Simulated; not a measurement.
# TiOs: energies, forces and stress near the listed structure

How do energy, forces, pressure and gap of TiOs change under further strains and shifts, swapped elements, other functionals? Each case is one self-consistent run.

Program: an electronic-structure code. Level of theory: DFT PBE, scalar-relativistic, plane waves, PAW. These are calculated values, not measurements.

2 further runs of the same task are left out: 1 that didn't finish, 1 set aside as unsound or not needed.

## 1. Starting point

The structure is cubic, space group Pm-3m (No. 221). Conventional cell: a = 3.080 Å, b = 3.080 Å, c = 3.080 Å, α = 90.00°, β = 90.00°, γ = 90.00°. Ti (site symmetry m-3m) is surrounded by 8 Os at 2.67 Å. Os (site symmetry m-3m) is surrounded by 8 Ti at 2.67 Å.

As a file:

```cif
data_structure
_symmetry_space_group_name_H-M 'Pm-3m'
_symmetry_Int_Tables_number 221
_cell_length_a 3.0800
_cell_length_b 3.0800
_cell_length_c 3.0800
_cell_angle_alpha 90.000
_cell_angle_beta 90.000
_cell_angle_gamma 90.000
_cell_volume 29.22
loop_
_atom_site_label
_atom_site_type_symbol
_atom_site_symmetry_multiplicity
_atom_site_Wyckoff_symbol
_atom_site_fract_x
_atom_site_fract_y
_atom_site_fract_z
_atom_site_occupancy
Ti1 Ti 1 b 0.50000 0.50000 0.50000 1
Os1 Os 1 a 0.00000 0.00000 0.00000 1
```

The structure comes from the Crystallography Open Database.

## 2. A distortion of lower symmetry

What differs from the listed cell: strain xx, yy, zz, yz, xz, xy = +0.8, -2.2, +0.8, +0.0, +0.0, +0.0 %.

The input, input.yaml:

```yaml
crystal:
  lattice:
    - [3.104178, 0.0, 0.0]
    - [0.0, 3.011778, 0.0]
    - [0.0, 0.0, 3.104178]
  atoms:
    - { symbol: Ti, position: [0.5, 0.5, 0.5] }
    - { symbol: Os, position: [0.0, 0.0, 0.0] }
basis:
  ecutwfc: 420
kpoints:
  mp_grid: { grid: [12, 12, 12] }
hamiltonian:
  xc: pbe
scf:
  occupations: { method: gaussian, width: 0.1 }
output:
  forces: true
  stress: true
  eigenvalues: true
```

Started as:

```sh
dft run input.yaml --threads 1 --pin off --max-ram 1331MiB --backend cpu --events-out ev --progress --plain --runs-dir out
```

Standard output, cut to the lines that bear on the results:

```text
Warning: RAYON_NUM_THREADS=1 ignored (pool sized by the plan → 1); use --threads N
[...]
Pseudopotentials: kind: paw
Pseudopotential: Ti, paw, valence charge 12, recommended cutoff 420 eV (normal), Ti.paw
Pseudopotential: Os, paw, valence charge 16, recommended cutoff 420 eV (normal), Os.paw
Functional definition: PBE
[...]
Crystal: 2 atoms, lattice volume = 29.021 Å³
Basis set: ecut = 420 eV, 563 PW (Γ), exchange–correlation on 48×48×48 points (8 copies of the dense FFT grid, shifted against one another)
Bands: 18, of which v1, the nominal top of the filled ones, is band 14 counted from 1 (13 counted from 0)
Symmetry: 16 space group operations
Space group: P4/mmm (ITA 123), of the structure as read, at distance tolerance 3.1e-5 Å
k-points: 196 of 1728
[...]
SCF iter   1: F=—  HF=-13885.593969 eV  |F-HF|=—  |Δ(HF+E_count)|=         —  Δρ=2.37e-3  dr2=1.38e-3  ethr=1.77e-3  ⟨swp⟩=4.2  Hψ=13791  notcnv=0
[...]
SCF iter   6: F=-13885.594421 eV  HF=-13885.594421 eV  |F-HF|=1.02e-10  |Δ(HF+E_count)|=   6.28e-9  Δρ=1.27e-6  dr2=1.57e-10  ethr=1.99e-11  ⟨swp⟩=1.4  Hψ=10381  notcnv=0
[...]
SCF converged after 6 iterations
Free energy (F): -13885.594421 eV
[...]
E sigma→0 (E₀):  -13885.593591 eV
Entropy (-TS):   -0.001661 eV (-0.831 meV/atom)
Fermi energy:    20.465256 eV
[...]
--- Forces (eV/Å), atoms counted from 1 ---
  atom   1  Ti     0.00000000     0.00000000     0.00000000
  atom   2  Os    -0.00000000     0.00000000    -0.00000000
[...]
--- Stress (GPa, compression-positive) ---
        1.893255       0.000000       0.000000
        0.000000      12.785476       0.000000
        0.000000       0.000000       1.893255
  P = ⅓ Tr σ = 5.5240 GPa (55.240 kbar)
--- Band table (eV; the first three rows and the last of 196) ---
  k-point 0: bands = ["-65.4014", "-36.4379", "-24.8130", "-24.8130", "-24.7442", "-12.5955", "-12.5955", "-12.5666", "11.9577", "15.1563", "15.2207", "18.9580", "19.2847", "19.2847", "22.1979", "22.5620", "24.1899", "24.1899"]
[...]
```

Wall time 10 s (1 thread of an x86-64 CPU, shared host); peak memory 0.4 GiB.

## 3. Changed: accuracy medium, ecutwfc left out

Changes to input.yaml since step 2:

```diff
@@ -8,4 +8,2 @@
     - { symbol: Os, position: [0.0, 0.0, 0.0] }
-basis:
-  ecutwfc: 420
 kpoints:
@@ -18,3 +16,4 @@
   forces: true
+  eigenvalues: true
   stress: true
-  eigenvalues: true
+accuracy: medium
```

Started as:

```sh
dft run input.yaml --threads 1 --pin off --max-ram 1331MiB --backend cpu --events-out ev --progress --plain --runs-dir out
```

Standard output, cut to the lines that bear on the results:

```text
Warning: RAYON_NUM_THREADS=1 ignored (pool sized by the plan → 1); use --threads N
[...]
Pseudopotentials: kind: paw
Pseudopotential: Ti, paw, valence charge 12, recommended cutoff 420 eV (normal), Ti.paw
Pseudopotential: Os, paw, valence charge 16, recommended cutoff 420 eV (normal), Os.paw
Functional definition: PBE
[...]
Crystal: 2 atoms, lattice volume = 29.021 Å³
Basis set: ecut = 420 eV, 563 PW (Γ), exchange–correlation on 48×48×48 points (8 copies of the dense FFT grid, shifted against one another)
Bands: 18, of which v1, the nominal top of the filled ones, is band 14 counted from 1 (13 counted from 0)
Symmetry: 16 space group operations
Space group: P4/mmm (ITA 123), of the structure as read, at distance tolerance 3.1e-5 Å
k-points: 196 of 1728
[...]
SCF iter   1: F=—  HF=-13885.593969 eV  |F-HF|=—  |Δ(HF+E_count)|=         —  Δρ=2.37e-3  dr2=1.38e-3  ethr=1.77e-3  ⟨swp⟩=4.2  Hψ=13791  notcnv=0
[...]
SCF iter   6: F=-13885.594421 eV  HF=-13885.594421 eV  |F-HF|=1.02e-10  |Δ(HF+E_count)|=   6.28e-9  Δρ=1.27e-6  dr2=1.57e-10  ethr=1.99e-11  ⟨swp⟩=1.4  Hψ=10381  notcnv=0
[...]
SCF converged after 6 iterations
Free energy (F): -13885.594421 eV
[...]
E sigma→0 (E₀):  -13885.593591 eV
Entropy (-TS):   -0.001661 eV (-0.831 meV/atom)
Fermi energy:    20.465256 eV
[...]
--- Forces (eV/Å), atoms counted from 1 ---
  atom   1  Ti     0.00000000     0.00000000     0.00000000
  atom   2  Os    -0.00000000     0.00000000    -0.00000000
[...]
--- Stress (GPa, compression-positive) ---
        1.893255       0.000000       0.000000
        0.000000      12.785476       0.000000
        0.000000       0.000000       1.893255
  P = ⅓ Tr σ = 5.5240 GPa (55.240 kbar)
--- Band table (eV; the first three rows and the last of 196) ---
  k-point 0: bands = ["-65.4014", "-36.4379", "-24.8130", "-24.8130", "-24.7442", "-12.5955", "-12.5955", "-12.5666", "11.9577", "15.1563", "15.2207", "18.9580", "19.2847", "19.2847", "22.1979", "22.5620", "24.1899", "24.1899"]
[...]
```

Run time: 10 s. Hardware: 1 thread of an x86-64 CPU, shared host; peak memory 0.4 GiB.

```tsv
run	ending	energy change	pressure (GPa)	gap (eV)	force (eV/Å)	cycles	time
step 2	converged	0	5.5	0.00	0.00	6	10 s
variant	converged	0.0 meV/atom	5.5	0.00	0.00	6	10 s
```

The changed keys (accuracy and ecutwfc) make no visible difference here (energy 0.0 meV/atom).

## 4. Another functional, on a distorted cell: r2SCAN

What differs from the listed cell: strain xx, yy, zz, yz, xz, xy = +0.1, +0.1, +0.1, +0.0, +0.0, +0.0 %.

The input, input.yaml:

```yaml
crystal:
  lattice:
    - [3.0817864, 0.0, 0.0]
    - [0.0, 3.0817864, 0.0]
    - [0.0, 0.0, 3.0817864]
  atoms:
    - { symbol: Ti, position: [0.5, 0.5, 0.5] }
    - { symbol: Os, position: [0.0, 0.0, 0.0] }
basis:
  ecutwfc: 500
kpoints:
  mp_grid: { grid: [14, 14, 14] }
hamiltonian:
  xc: r2scan
scf:
  occupations: { method: gaussian, width: 0.1 }
output:
  forces: true
  stress: true
  eigenvalues: true
```

Started as:

```sh
dft run input.yaml --threads 1 --pin off --max-ram 1331MiB --backend cpu --events-out ev --progress --plain --runs-dir out
```

Standard output, cut to the lines that bear on the results:

```text
Warning: RAYON_NUM_THREADS=1 ignored (pool sized by the plan → 1); use --threads N
[...]
Pseudopotentials: kind: paw
Pseudopotential: Ti, paw, valence charge 12, recommended cutoff 500 eV (meta_gga), Ti.paw
Pseudopotential: Os, paw, valence charge 16, recommended cutoff 500 eV (meta_gga), Os.paw
Functional definition: r2SCAN
[...]
Crystal: 2 atoms, lattice volume = 29.269 Å³
Basis set: ecut = 500 eV, 739 PW (Γ), exchange–correlation on 96×96×96 points (64 copies of the dense FFT grid, shifted against one another)
Bands: 18, of which v1, the nominal top of the filled ones, is band 14 counted from 1 (13 counted from 0)
Symmetry: 48 space group operations
Space group: Pm-3m (ITA 221), of the structure as read, at distance tolerance 3.1e-5 Å
k-points: 120 of 2744
[...]
SCF iter   1: F=—  HF=-13903.656181 eV  |F-HF|=—  |Δ(HF+E_count)|=         —  Δρ=3.45e-2  dr2=5.70e-1  dr2_τ=8.41e-2  ethr=1.77e-3  ⟨swp⟩=4.2  Hψ=8542  notcnv=0
[...]
SCF iter   9: F=-13903.632318 eV  HF=-13903.632318 eV  |F-HF|=1.92e-9  |Δ(HF+E_count)|=   1.48e-8  Δρ=1.99e-6  dr2=2.25e-9  dr2_τ=1.39e-11  ethr=3.57e-10  ⟨swp⟩=3.5  Hψ=6072  notcnv=0
[...]
SCF converged after 9 iterations
Free energy (F): -13903.632318 eV
[...]
E sigma→0 (E₀):  -13903.631506 eV
Entropy (-TS):   -0.001622 eV (-0.811 meV/atom)
Fermi energy:    20.172822 eV
[...]
--- Forces (eV/Å), atoms counted from 1 ---
  atom   1  Ti     0.00000000     0.00000000     0.00000000
  atom   2  Os    -0.00000000     0.00000000    -0.00000000
[...]
--- Stress (GPa, compression-positive) ---
       -0.219914      -0.000000       0.000000
       -0.000000      -0.219914       0.000000
        0.000000       0.000000      -0.219914
  P = ⅓ Tr σ = -0.2199 GPa (-2.199 kbar)
--- Band table (eV; the first three rows and the last of 120) ---
  k-point 0: bands = ["-67.6780", "-39.2104", "-26.4352", "-26.4352", "-26.4352", "-14.2838", "-14.2838", "-14.2838", "11.2162", "14.7794", "14.7794", "18.7874", "18.7874", "18.7874", "22.3051", "22.3051", "23.9983", "23.9983"]
[...]
```

Wall time 14 s (1 thread of an x86-64 CPU, shared host); peak memory 0.45 GiB.

## 5. A change within the space group

What differs from the listed cell: strain xx, yy, zz, yz, xz, xy = -3.8, -3.8, -3.8, +0.0, +0.0, +0.0 %.

The input, input.yaml:

```yaml
crystal:
  lattice:
    - [2.9630216, 0.0, 0.0]
    - [0.0, 2.9630216, 0.0]
    - [0.0, 0.0, 2.9630216]
  atoms:
    - { symbol: Ti, position: [0.5, 0.5, 0.5] }
    - { symbol: Os, position: [0.0, 0.0, 0.0] }
basis:
  ecutwfc: 420
kpoints:
  mp_grid: { grid: [14, 14, 14] }
hamiltonian:
  xc: pbe
scf:
  occupations: { method: gaussian, width: 0.1 }
output:
  forces: true
  stress: true
  eigenvalues: true
```

Started as:

```sh
dft run input.yaml --threads 1 --pin off --max-ram 1331MiB --backend cpu --events-out ev --progress --plain --runs-dir out
```

Standard output, cut to the lines that bear on the results:

```text
Warning: RAYON_NUM_THREADS=1 ignored (pool sized by the plan → 1); use --threads N
[...]
Pseudopotentials: kind: paw
Pseudopotential: Ti, paw, valence charge 12, recommended cutoff 420 eV (normal), Ti.paw
Pseudopotential: Os, paw, valence charge 16, recommended cutoff 420 eV (normal), Os.paw
Functional definition: PBE
[...]
Crystal: 2 atoms, lattice volume = 26.014 Å³
Basis set: ecut = 420 eV, 485 PW (Γ), exchange–correlation on 40×40×40 points (8 copies of the dense FFT grid, shifted against one another)
Bands: 18, of which v1, the nominal top of the filled ones, is band 14 counted from 1 (13 counted from 0)
Symmetry: 48 space group operations
Space group: Pm-3m (ITA 221), of the structure as read, at distance tolerance 3.0e-5 Å
k-points: 120 of 2744
[...]
SCF iter   1: F=—  HF=-13885.191828 eV  |F-HF|=—  |Δ(HF+E_count)|=         —  Δρ=2.49e-3  dr2=4.54e-4  ethr=1.77e-3  ⟨swp⟩=4.3  Hψ=8617  notcnv=0
[...]
SCF iter   6: F=-13885.192382 eV  HF=-13885.192382 eV  |F-HF|=4.75e-10  |Δ(HF+E_count)|=   1.26e-9  Δρ=2.09e-6  dr2=8.29e-10  ethr=3.83e-11  ⟨swp⟩=2.0  Hψ=6297  notcnv=0
[...]
SCF converged after 6 iterations
Free energy (F): -13885.192382 eV
[...]
E sigma→0 (E₀):  -13885.190811 eV
Entropy (-TS):   -0.003143 eV (-1.572 meV/atom)
Fermi energy:    23.327163 eV
[...]
--- Forces (eV/Å), atoms counted from 1 ---
  atom   1  Ti     0.00000000    -0.00000000     0.00000000
  atom   2  Os    -0.00000000    -0.00000000    -0.00000000
[...]
--- Stress (GPa, compression-positive) ---
       42.344661       0.000000       0.000000
        0.000000      42.344661       0.000000
        0.000000       0.000000      42.344661
  P = ⅓ Tr σ = 42.3447 GPa (423.447 kbar)
--- Band table (eV; the first three rows and the last of 120) ---
  k-point 0: bands = ["-62.7148", "-33.4401", "-22.1346", "-22.1346", "-22.1346", "-9.5768", "-9.5768", "-9.5768", "14.2035", "17.0697", "17.0697", "21.7278", "21.7278", "21.7278", "25.3789", "25.3789", "27.5703", "27.5703"]
[...]
```

Wall time 6 s (1 thread of an x86-64 CPU, shared host); peak memory 0.37 GiB.

## 6. The same system, input altered

Changes to input.yaml since step 5:

```diff
@@ -15,6 +15,7 @@
 scf:
-  occupations: { method: gaussian, width: 0.1 }
+  occupations: { method: fixed }
+  max_iter: 80
 output:
   forces: true
+  eigenvalues: true
   stress: true
-  eigenvalues: true
```

Started as:

```sh
dft run input.yaml --threads 1 --pin off --max-ram 1331MiB --backend cpu --events-out ev --progress --plain --runs-dir out
```

Standard output, cut to the lines that bear on the results:

```text
Warning: RAYON_NUM_THREADS=1 ignored (pool sized by the plan → 1); use --threads N
[...]
Pseudopotentials: kind: paw
Pseudopotential: Ti, paw, valence charge 12, recommended cutoff 420 eV (normal), Ti.paw
Pseudopotential: Os, paw, valence charge 16, recommended cutoff 420 eV (normal), Os.paw
Functional definition: PBE
[...]
Crystal: 2 atoms, lattice volume = 26.014 Å³
Basis set: ecut = 420 eV, 485 PW (Γ), exchange–correlation on 40×40×40 points (8 copies of the dense FFT grid, shifted against one another)
Bands: 18, of which v1, the nominal top of the filled ones, is band 14 counted from 1 (13 counted from 0)
Symmetry: 48 space group operations
Space group: Pm-3m (ITA 221), of the structure as read, at distance tolerance 3.0e-5 Å
k-points: 120 of 2744
[...]
SCF iter   1: F=—  HF=-13885.111020 eV  |F-HF|=—  |Δ(HF+E_count)|=         —  Δρ=5.86e-3  dr2=5.91e-3  ethr=1.77e-3  ⟨swp⟩=3.9  Hψ=8054  notcnv=0  defer=198
[...]
SCF iter   7: F=-13885.110393 eV  HF=-13885.110393 eV  |F-HF|=2.53e-9  |Δ(HF+E_count)|=   1.95e-8  Δρ=3.12e-6  dr2=3.04e-9  ethr=3.57e-10  ⟨swp⟩=4.4  Hψ=8912  notcnv=0
[...]
SCF converged after 7 iterations
Free energy (F): -13885.110393 eV
[...]
E sigma→0 (E₀):  -13885.110393 eV
Fermi energy:    24.524145 eV
[...]
--- Forces (eV/Å), atoms counted from 1 ---
  atom   1  Ti     0.00000000    -0.00000000    -0.00000000
  atom   2  Os     0.00000000     0.00000000    -0.00000000
[...]
--- Stress (GPa, compression-positive) ---
       45.012209       0.000000       0.000000
        0.000000      45.012209       0.000000
        0.000000       0.000000      45.012209
  P = ⅓ Tr σ = 45.0122 GPa (450.122 kbar)
--- Band table (eV; the first three rows and the last of 120) ---
  k-point 0: bands = ["-62.7547", "-33.5066", "-22.1689", "-22.1689", "-22.1689", "-9.6387", "-9.6387", "-9.6387", "14.2029", "17.0616", "17.0616", "21.7021", "21.7021", "21.7021", "25.3434", "25.3434", "27.5222", "27.5222"]
[...]
```

Run time: 7.1 s. Hardware: 1 thread of an x86-64 CPU, shared host; peak memory 0.36 GiB.

## 7. A look at that input

The run converged and reported no error, with warnings (band overlap at count, metallic iterate). That alone doesn't make the input a sound one.

The suspect setting: scf.occupations.method is fixed; scf.occupations.width is missing. The risk: fixed occupations where they can't hold. The run converged, but that does not make its result sound.

The way back: set scf.occupations.method to gaussian and scf.occupations.width to 0.1.

```tsv
run	ending	energy change	pressure (GPa)	gap (eV)	force (eV/Å)	cycles	time
step 5	converged	0	42.3	0.00	0.00	6	6 s
altered	converged	+40.2 meV/atom (σ→0)	45.0	0.00	0.00	7	7.1 s
```

Changing the smearing moves the energy by +40.2 meV/atom (σ→0 values), and the pressure goes from 42.3 to 45.0 GPa. Cost: 7 SCF cycles against 6.

## 8. One element swapped, cell strained: Ti → Zr, first probe

What differs from the listed cell: Zr takes all sites of Ti, and lengths are scaled by 1.030 as a first guess of the size; strain xx, yy, zz, yz, xz, xy = +0.9, +0.9, +0.9, +0.0, +0.0, +0.0 %.

The input, input.yaml:

```yaml
crystal:
  lattice:
    - [3.200010275, 0.0, 0.0]
    - [0.0, 3.200010275, 0.0]
    - [0.0, 0.0, 3.200010275]
  atoms:
    - { symbol: Zr, position: [0.5, 0.5, 0.5] }
    - { symbol: Os, position: [0.0, 0.0, 0.0] }
basis:
  ecutwfc: 420
kpoints:
  mp_grid: { grid: [6, 6, 6] }
hamiltonian:
  xc: pbe
scf:
  occupations: { method: gaussian, width: 0.1 }
output:
  forces: true
  stress: true
  eigenvalues: true
```

Started as:

```sh
dft run input.yaml --threads 1 --pin off --max-ram 1331MiB --backend cpu --events-out ev --progress --plain --runs-dir out
```

Standard output, cut to the lines that bear on the results:

```text
[...]
SCF converged after 6 iterations
Free energy (F): -15569.264434 eV
[...]
E sigma→0 (E₀):  -15569.262363 eV
Entropy (-TS):   -0.004141 eV (-2.070 meV/atom)
Fermi energy:    21.463446 eV
[...]
--- Forces (eV/Å), atoms counted from 1 ---
  atom   1  Zr     0.00000000    -0.00000000     0.00000000
  atom   2  Os     0.00000000    -0.00000000     0.00000000
[...]
--- Stress (GPa, compression-positive) ---
       18.384363       0.000000       0.000000
        0.000000      18.384363       0.000000
        0.000000       0.000000      18.384363
  P = ⅓ Tr σ = 18.3844 GPa (183.844 kbar)
--- Band table (eV; the first three rows and the last of 20) ---
  k-point 0: bands = ["-64.7647", "-27.2871", "-24.2006", "-24.2006", "-24.2006", "-5.1424", "-5.1424", "-5.1424", "13.0456", "15.6119", "15.6119", "19.5079", "19.5079", "19.5079", "23.5284", "23.5284", "26.8479", "26.8479"]
[...]
```

It took 2 s on 1 thread of an x86-64 CPU, shared host; peak memory 0.32 GiB.

## 9. Substitution of an element, cell strained: Ti → Zr

Changes to input.yaml since step 8:

```diff
@@ -11,3 +11,3 @@
 kpoints:
-  mp_grid: { grid: [6, 6, 6] }
+  mp_grid: { grid: [14, 14, 14] }
 hamiltonian:
@@ -20 +20,2 @@
   eigenvalues: true
+  populations: true
```

Started as:

```sh
dft run input.yaml --threads 1 --pin off --max-ram 1331MiB --backend cpu --events-out ev --progress --plain --runs-dir out
```

Standard output, cut to the lines that bear on the results:

```text
Warning: RAYON_NUM_THREADS=1 ignored (pool sized by the plan → 1); use --threads N
[...]
Pseudopotentials: kind: paw
Pseudopotential: Zr, paw, valence charge 12, recommended cutoff 420 eV (normal), Zr.paw
Pseudopotential: Os, paw, valence charge 16, recommended cutoff 420 eV (normal), Os.paw
Functional definition: PBE
[...]
Crystal: 2 atoms, lattice volume = 32.768 Å³
Basis set: ecut = 420 eV, 619 PW (Γ), exchange–correlation on 48×48×48 points (8 copies of the dense FFT grid, shifted against one another)
Bands: 18, of which v1, the nominal top of the filled ones, is band 14 counted from 1 (13 counted from 0)
Symmetry: 48 space group operations
Space group: Pm-3m (ITA 221), of the structure as read, at distance tolerance 3.2e-5 Å
k-points: 120 of 2744
[...]
SCF iter   1: F=—  HF=-15569.332766 eV  |F-HF|=—  |Δ(HF+E_count)|=         —  Δρ=2.73e-3  dr2=2.19e-3  ethr=1.77e-3  ⟨swp⟩=4.1  Hψ=8712  notcnv=0
[...]
SCF converged after 6 iterations
Free energy (F): -15569.333220 eV
[...]
E sigma→0 (E₀):  -15569.331984 eV
Entropy (-TS):   -0.002472 eV (-1.236 meV/atom)
Fermi energy:    21.191726 eV
[...]
--- Forces (eV/Å), atoms counted from 1 ---
  atom   1  Zr     0.00000000    -0.00000000    -0.00000000
  atom   2  Os    -0.00000000     0.00000000    -0.00000000
[...]
--- Stress (GPa, compression-positive) ---
       18.724844       0.000000       0.000000
        0.000000      18.724844       0.000000
        0.000000       0.000000      18.724844
  P = ⅓ Tr σ = 18.7248 GPa (187.248 kbar)
--- Band table (eV; the first three rows and the last of 120) ---
  k-point 0: bands = ["-64.6753", "-27.3505", "-24.1167", "-24.1167", "-24.1167", "-5.2020", "-5.2020", "-5.2020", "13.0542", "15.6360", "15.6360", "19.5469", "19.5469", "19.5469", "23.5281", "23.5281", "26.8241", "26.8241"]
[...]
--- Löwdin populations: 2 sites ---
  site symbol       q [e]
     0     Zr     11.9344
     1     Os     15.8544
  spilling = 0.007545 (of n_electrons = 28.000000)
```

Wall time 8.5 s (1 thread of an x86-64 CPU, shared host); peak memory 0.37 GiB.

By site:

```tsv
atom	Löwdin electrons
Zr1	11.93
Os2	15.85
```

The Löwdin counts miss 0.21 of the 28 electrons, which the atomic orbitals do not span, so they are no charges.

## 10. Summary of results

| step | case | energy (meV/atom) | pressure (GPa) | largest force (eV/Å) | gap on the mesh (eV) |
| --- | --- | --- | --- | --- | --- |
| 2 | a distortion of lower symmetry | +0.0 | 5.5 | 0.00 | 0.00 |
| 4 | another functional, on a distorted cell: r2SCAN | n/a | -0.2 | 0.00 | 0.00 |
| 5 | a change within the space group | +201.4* | 42.3 | 0.00 | 0.00 |
| 9 | substitution of an element, cell strained: Ti → Zr | n/a | 18.7 | 0.00 | 0.00 |

Energies are counted from step 2, with the smearing taken to zero; a star marks another k mesh, which can shift energies by itself, so starred rows don't rank against the others. Other atoms or functionals have another zero of energy (n/a). A gap of 0.00 means none on the mesh at this level.

What this shows: The distorted cells of the listed formula and level show no gap on the mesh. Spin-orbit coupling is left out for Os.
